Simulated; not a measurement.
**Zr3ScN3: one candidate of a structure search**

Where does this trial cell of Zr3ScN3 go when cell and atoms are let free?

Method: DFT PBE, scalar-relativistic, plane waves, PAW.

1 further run of the same task is left out (it didn't finish).

## 1. The structure to begin with

Symmetry: Pm-3m, No. 221, cubic system. The conventional cell has a = 4.691 Å, b = 4.691 Å, c = 4.691 Å, α = 90.00°, β = 90.00°, γ = 90.00°. Zr (site symmetry 4/mmm) has 2 Sc at 2.35 Å and 4 N at 2.35 Å as nearest neighbours. Sc (site symmetry m-3m) has 6 Zr at 2.35 Å as nearest neighbours. N (site symmetry 4/mmm) has 4 Zr at 2.35 Å as nearest neighbours.

Structure file:

```cif
data_structure
_symmetry_space_group_name_H-M 'Pm-3m'
_symmetry_Int_Tables_number 221
_cell_length_a 4.6912
_cell_length_b 4.6912
_cell_length_c 4.6912
_cell_angle_alpha 90.000
_cell_angle_beta 90.000
_cell_angle_gamma 90.000
_cell_volume 103.24
loop_
_atom_site_label
_atom_site_type_symbol
_atom_site_symmetry_multiplicity
_atom_site_Wyckoff_symbol
_atom_site_fract_x
_atom_site_fract_y
_atom_site_fract_z
_atom_site_occupancy
Zr1 Zr 3 d 0.00000 0.50000 0.00000 1
Sc1 Sc 1 a 0.00000 0.00000 0.00000 1
N1 N 3 c 0.50000 0.50000 0.00000 1
```

Recipe of the guess: species swapped into a database cell of Ca3PCl3 (Pm-3m, No. 221), with Zr on the Ca sites, Sc on the P sites and N on the Cl sites. The dimensions are guesses.

## 2. The guess as it stands, on a coarse mesh

input.yaml

```yaml
crystal:
  lattice:
    - [4.69120589, 0.0, 0.0]
    - [0.0, 4.69120589, 0.0]
    - [0.0, 0.0, 4.69120589]
  atoms:
    - { symbol: Zr, position: [0.0, 0.5, 0.0] }
    - { symbol: Zr, position: [0.0, 0.0, 0.5] }
    - { symbol: Zr, position: [0.5, 0.0, 0.0] }
    - { symbol: Sc, position: [0.0, 0.0, 0.0] }
    - { symbol: "N", position: [0.5, 0.5, 0.0] }
    - { symbol: "N", position: [0.0, 0.5, 0.5] }
    - { symbol: "N", position: [0.5, 0.0, 0.5] }
basis:
  ecutwfc: 420
kpoints:
  mp_grid: { grid: [4, 4, 4] }
hamiltonian:
  xc: pbe
scf:
  occupations: { method: gaussian, width: 0.1 }
  lower_state_search: "off"
output:
  forces: true
  stress: true
  eigenvalues: true
```

The run is started by

```console
dft run input.yaml --threads 1 --pin off --max-ram 2048MiB --backend cpu --events-out ev --progress --plain --runs-dir out
```

The log of the run (excerpt; [...] marks lines left out):

```text
Warning: RAYON_NUM_THREADS=1 ignored (pool sized by the plan → 1); use --threads N
[...]
Pseudopotentials: kind: paw
Pseudopotential: Zr, paw, valence charge 12, recommended cutoff 420 eV (normal), Zr.paw
Pseudopotential: Sc, paw, valence charge 11, recommended cutoff 420 eV (normal), Sc.paw
Pseudopotential: N, paw, valence charge 5, recommended cutoff 420 eV (normal), N.paw
Functional definition: PBE
[...]
Crystal: 7 atoms, lattice volume = 103.241 Å³
Basis set: ecut = 420 eV, 2007 PW (Γ), exchange–correlation on 64×64×64 points (8 copies of the dense FFT grid, shifted against one another)
Bands: 38, of which v1, the nominal top of the filled ones, is band 31 counted from 1 (30 counted from 0)
Symmetry: 48 space group operations
Space group: Pm-3m (ITA 221), of the structure as read, at distance tolerance 4.7e-5 Å
k-points: 10 of 64
[...]
SCF iter   1: F=—  HF=-15834.113096 eV  |F-HF|=—  |Δ(HF+E_count)|=         —  Δρ=1.65e-2  dr2=5.11e-1  ethr=1.77e-3  ⟨swp⟩=5.1  Hψ=1519  notcnv=0
[...]
SCF iter   9: F=-15834.015204 eV  HF=-15834.015204 eV  |F-HF|=1.87e-8  |Δ(HF+E_count)|=   5.52e-8  Δρ=3.53e-6  dr2=2.37e-8  ethr=1.61e-10  ⟨swp⟩=8.3  Hψ=1558  notcnv=0
[...]
SCF converged after 9 iterations
Free energy (F): -15834.015204 eV
[...]
E sigma→0 (E₀):  -15833.995985 eV
Entropy (-TS):   -0.038437 eV (-5.491 meV/atom)
Fermi energy:    12.439939 eV
[...]
--- Forces (eV/Å), atoms counted from 1 ---
  atom   1  Zr     0.00000000    -0.00000000    -0.00000000
  atom   2  Zr     0.00000000    -0.00000000     0.00000000
  atom   3  Zr    -0.00000000    -0.00000000    -0.00000000
  atom   4  Sc    -0.00000000     0.00000000     0.00000000
  atom   5  N      0.00000000    -0.00000000     0.00000000
  atom   6  N      0.00000000    -0.00000000    -0.00000000
  atom   7  N      0.00000000    -0.00000000     0.00000000
[...]
--- Stress (GPa, compression-positive) ---
       11.712810       0.000000       0.000000
        0.000000      11.712810       0.000000
       -0.000000       0.000000      11.712810
  P = ⅓ Tr σ = 11.7128 GPa (117.128 kbar)
--- Band table (eV; the first three rows and the last of 10) ---
[...]
```

Wall time 3.1 s (1 thread of Arm Neoverse V1, shared host); peak memory 0.37 GiB.

The probe gives pressure 11.7 GPa, largest force 0.00 eV/Å, gap on this mesh none (metal). A cheap, loose relaxation comes first.

## 3. A loose first relaxation

input.yaml, as its differences from that of step 2:

```diff
@@ -26 +26,6 @@
   eigenvalues: true
+relax:
+  adjacent_minimum: "off"
+  f_tol: 0.04
+  max_steps: 70
+  cell: { stress_tol: 0.4 }
```

The run is started by

```console
dft run input.yaml --threads 1 --pin off --max-ram 2048MiB --backend cpu --events-out ev --progress --plain --runs-dir out
```

The log of the run (excerpt; [...] marks lines left out):

```text
Warning: RAYON_NUM_THREADS=1 ignored (pool sized by the plan → 1); use --threads N
[...]
[... 5 set-up lines as earlier in the session ...]
[...]
Crystal: 7 atoms, lattice volume = 103.241 Å³
Basis set: ecut = 420 eV, 2007 PW (Γ), exchange–correlation on 64×64×64 points (8 copies of the dense FFT grid, shifted against one another)
Bands: 38, of which v1, the nominal top of the filled ones, is band 31 counted from 1 (30 counted from 0)
[... 2 set-up lines as earlier in the session ...]
k-points: 10 of 64
[...]
  P = ⅓ Tr σ = 0.3051 GPa (3.051 kbar)
--- Band table (eV; the first three rows and the last of 10) ---
[...]
--- Relaxed structure (2 steps of the walk, 2 accepted, 1 SCFs on fresh bases) ---
  F+E_penalty+E_count = -15834.36373786 eV   max|allowed force component| = 5.588e-30 eV/Å   (the final SCF, on the basis selected at the relaxed cell)
  cell:  # Å, volume = 112.9848 Å³
    - [4.8343719003677075, 1.5402424112534378e-33, 1.0271626370065257e-33]
    - [1.5402424112534378e-33, 4.8343719003677075, -2.5679065925163143e-34]
    - [1.0271626370065257e-33, -2.5679065925163143e-34, 4.8343719003677075]
  atoms:
    - { symbol: Zr, position: [2.481876075851508e-38, 0.5, 0.0] }
    - { symbol: Zr, position: [7.82745531614986e-38, -1.956863829037465e-38, 0.5] }
    - { symbol: Zr, position: [0.5, 8.734294651554962e-38, 0.0] }
    - { symbol: Sc, position: [3.1882561897484557e-37, -6.20469018963023e-39, 2.672789620148407e-38] }
    - { symbol: N, position: [0.5, 0.5, 0.0] }
    - { symbol: N, position: [-4.200097974523035e-38, 0.5, 0.5] }
    - { symbol: N, position: [0.5, -3.2932586391109837e-38, 0.5] }
```

Run time: 10 s. Hardware: 1 thread of Arm Neoverse V1, shared host; peak memory 0.4 GiB.

Relaxation path:

```csv
step,energy from step 1 (eV/cell),largest force component (eV/Å),pressure (GPa),volume (Å³)
1,0.0000,0.0000,11.71,103.24
2,-0.3236,0.0000,0.00,112.98
3,-0.3485,0.0000,0.31,112.98
```

Step 1 is the start. Step 3 repeats the geometry before it on a plane-wave basis chosen anew for that cell, so its energy need not be comparable with the rows above.

|  | before | after | change |
| --- | --- | --- | --- |
| a (Å) | 4.691 | 4.834 | +3.1 % |
| b (Å) | 4.691 | 4.834 | +3.1 % |
| c (Å) | 4.691 | 4.834 | +3.1 % |
| volume (Å³/atom) | 14.75 | 16.14 | +9.4 % |
| shortest distance (Å) | 2.346 | 2.417 | +3.1 % |
| space group (0.01 Å) | Pm-3m | Pm-3m | same |

Forces and stress were held to the start's 48 operations: a distortion of lower symmetry was not tested.

## 4. Spin check on a coarse mesh

input.yaml

```yaml
crystal:
  lattice:
    - [4.8343719004, 0.0, 0.0]
    - [0.0, 4.8343719004, 0.0]
    - [0.0, 0.0, 4.8343719004]
  atoms:
    - { symbol: Zr, position: [0.0, 0.5, 0.0], spin: 1.0 }
    - { symbol: Zr, position: [0.0, 0.0, 0.5], spin: 1.0 }
    - { symbol: Zr, position: [0.5, 0.0, 0.0], spin: 1.0 }
    - { symbol: Sc, position: [0.0, 0.0, 0.0], spin: 1.0 }
    - { symbol: "N", position: [0.5, 0.5, 0.0] }
    - { symbol: "N", position: [0.0, 0.5, 0.5] }
    - { symbol: "N", position: [0.5, 0.0, 0.5] }
basis:
  ecutwfc: 420
kpoints:
  mp_grid: { grid: [4, 4, 4] }
hamiltonian:
  xc: pbe
scf:
  occupations: { method: gaussian, width: 0.1 }
  lower_state_search: "off"
output:
  forces: true
  stress: true
  eigenvalues: true
  populations: true
magnetization:
  spin_polarized: true
```

The run is started by

```console
dft run input.yaml --threads 1 --pin off --max-ram 2048MiB --backend cpu --events-out ev --progress --plain --runs-dir out
```

The log of the run (excerpt; [...] marks lines left out):

```text
[...]
SCF converged after 24 iterations
Magnetization: -0.3790 μB (30.8105 up, 31.1895 down)
Absolute magnetization: 2.2212 μB (∫|ρ↑−ρ↓|, with the PAW one-centre terms)
Spin contamination: 0.6844 ħ² per cell (⟨S²⟩ above its minimum at these occupations)
[...]
Free energy (F): -15834.481968 eV
[...]
E sigma→0 (E₀):  -15834.471953 eV
Entropy (-TS):   -0.020031 eV (-2.862 meV/atom)
Fermi energy:    11.129293 eV
[...]
--- Forces (eV/Å), atoms counted from 1 ---
  atom   1  Zr     0.00000000     0.00000000    -0.00000000
  atom   2  Zr     0.00000000    -0.00000000     0.00000000
  atom   3  Zr     0.00000000    -0.00000000    -0.00000000
  atom   4  Sc    -0.00000000     0.00000000     0.00000000
  atom   5  N      0.00000000    -0.00000000     0.00000000
  atom   6  N      0.00000000    -0.00000000     0.00000000
  atom   7  N      0.00000000    -0.00000000     0.00000000
[...]
--- Stress (GPa, compression-positive) ---
        0.826753       0.000000       0.000000
        0.000000       0.826753       0.000000
        0.000000       0.000000       0.826753
  P = ⅓ Tr σ = 0.8268 GPa (8.268 kbar)
--- Band table (eV; the first three rows and the last of 20) ---
[...]
--- Löwdin populations: 7 sites ---
  site symbol       q [e]    m [muB]
     0     Zr     11.2950     0.2085
     1     Zr     11.2950     0.2085
     2     Zr     11.2950     0.2085
     3     Sc     10.9505     0.3536
     4      N      5.6507    -0.4571
     5      N      5.6507    -0.4571
     6      N      5.6507    -0.4571
  spilling = 0.003430 (of n_electrons = 62.000000)
```

Run time: 17 s. Hardware: 1 thread of Arm Neoverse V1, shared host; peak memory 0.43 GiB.

Site by site:

```
atom  moment in the atom's sphere (μB)  Löwdin electrons
 Zr1                              0.10             11.29
 Zr2                              0.10             11.29
 Zr3                              0.10             11.29
 Sc4                              0.25             10.95
  N5                             -0.38              5.65
  N6                             -0.38              5.65
  N7                             -0.38              5.65
```

The Löwdin counts miss 0.21 of the 62 electrons, which the atomic orbitals do not span, so they are no charges.

The workflow keeps spin only above 0.25 μB on a site, so spin is kept from here on.

(Part 1 of 2 ends here.)
